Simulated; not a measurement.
## Molecular dynamics of KB$_{3}$H$_{3}$

Input file:

```yaml
accuracy: low
crystal:
  lattice:
    - [0.0, 4.494425, 4.494425]
    - [4.494425, 0.0, 4.494425]
    - [4.494425, 4.494425, 0.0]
  atoms:
    - { symbol: K, position: [0.25, 0.25, 0.25] }
    - { symbol: K, position: [0.75, 0.75, 0.75] }
    - { symbol: B, position: [0.862558, 0.137442, 0.862558] }
    - { symbol: B, position: [0.862558, 0.862558, 0.137442] }
    - { symbol: B, position: [0.137442, 0.862558, 0.862558] }
    - { symbol: B, position: [0.137442, 0.137442, 0.862558] }
    - { symbol: B, position: [0.137442, 0.862558, 0.137442] }
    - { symbol: B, position: [0.862558, 0.137442, 0.137442] }
    - { symbol: H, position: [0.726863, 0.726863, 0.273137] }
    - { symbol: H, position: [0.726863, 0.273137, 0.726863] }
    - { symbol: H, position: [0.273137, 0.726863, 0.726863] }
    - { symbol: H, position: [0.273137, 0.273137, 0.726863] }
    - { symbol: H, position: [0.273137, 0.726863, 0.273137] }
    - { symbol: H, position: [0.726863, 0.273137, 0.273137] }
basis:
  ecutwfc: 420.0
kpoints:
  mp_grid: { grid: [2, 2, 2] }
hamiltonian:
  xc: pbe
  dispersion: d3bj
scf:
  occupations: { method: fermi_dirac, width: 0.05 }
  lower_state_search: "off"
  max_iter: 54
md:
  timestep: 2.0
  n_steps: 200
  ensemble: nvt_langevin
  temperature: 900.0
  initial_velocities: maxwell_boltzmann
  seed: 666610
  friction: 0.05
```

Run as:

```bash
$ dft run input.yaml --threads 1 --pin off --max-ram 3072MiB --backend cpu --events-out ev --progress --plain --runs-dir out
```

It starts from an unrelaxed structure (largest force component 0.27 eV/Å).

Output, in part (step lines):

```
md step     0: t =     0.00 fs  T =   835.7 K  F+E_penalty+E_count = -4111.91034510 eV  E_kin = 1.512342 eV  (7 SCF iters)
[... lines left out ...]
```

The steps, from the saved trajectory:

```
time (fs)  T (K)  potential energy less start (eV)
      0.0    836                             0.000
     12.0    548                             0.934
     24.0    486                             1.303
     36.0    937                             0.656
     48.0    902                             1.239
     60.0   1205                             1.166
     72.0   1150                             1.391
     84.0   1099                             1.438
     96.0    601                             2.082
    108.0    811                             1.239
    120.0    976                             0.759
    132.0    656                             1.178
    144.0    788                             0.836
    156.0    900                             1.195
    168.0    802                             1.809
    180.0    997                             1.094
    192.0    865                             1.281
    204.0    928                             1.341
    216.0    881                             1.536
    228.0    964                             1.450
    240.0    827                             1.036
    252.0    746                             1.637
    264.0   1068                             0.965
    276.0    910                             1.245
    288.0    533                             1.494
    300.0    878                             1.047
    312.0    994                             1.316
    324.0   1079                             1.298
    336.0    876                             1.756
    348.0   1093                             2.134
    360.0    990                             1.417
    372.0    809                             1.378
    384.0    707                             1.776
    396.0    869                             1.886
```

The run went to its last step. A step of 2 fs is long for free X–H stretches (periods near 10 fs) and can bias their spread and the temperature. A run of 0.4 ps of so small a system gives no equilibrium averages. Limits of this set-up: coarse k mesh, low accuracy level.

Mean squared displacements from the first frame to the last, about the centre of mass: K 0.09 Å², B 0.10 Å², H 0.35 Å².

Last frame:

```xyz
14
Lattice="0.0000 4.4944 4.4944 4.4944 0.0000 4.4944 4.4944 4.4944 0.0000" Properties=species:S:1:pos:R:3
K 1.466 2.281 2.613
K 6.302 6.598 6.731
B 3.877 7.619 4.399
B 3.874 4.503 7.803
B 7.266 4.545 4.712
B 4.439 4.164 1.177
B 4.244 1.025 4.645
B 0.910 4.187 4.371
H 3.467 4.665 6.645
H 3.671 6.493 4.265
H 6.284 4.356 5.325
H 4.691 4.188 2.331
H 4.184 2.282 4.533
H 2.148 4.258 4.108
```

Time of the run: 7.6 min on 1 thread of Arm Neoverse V1, on a shared host, peak memory 0.41 GiB.
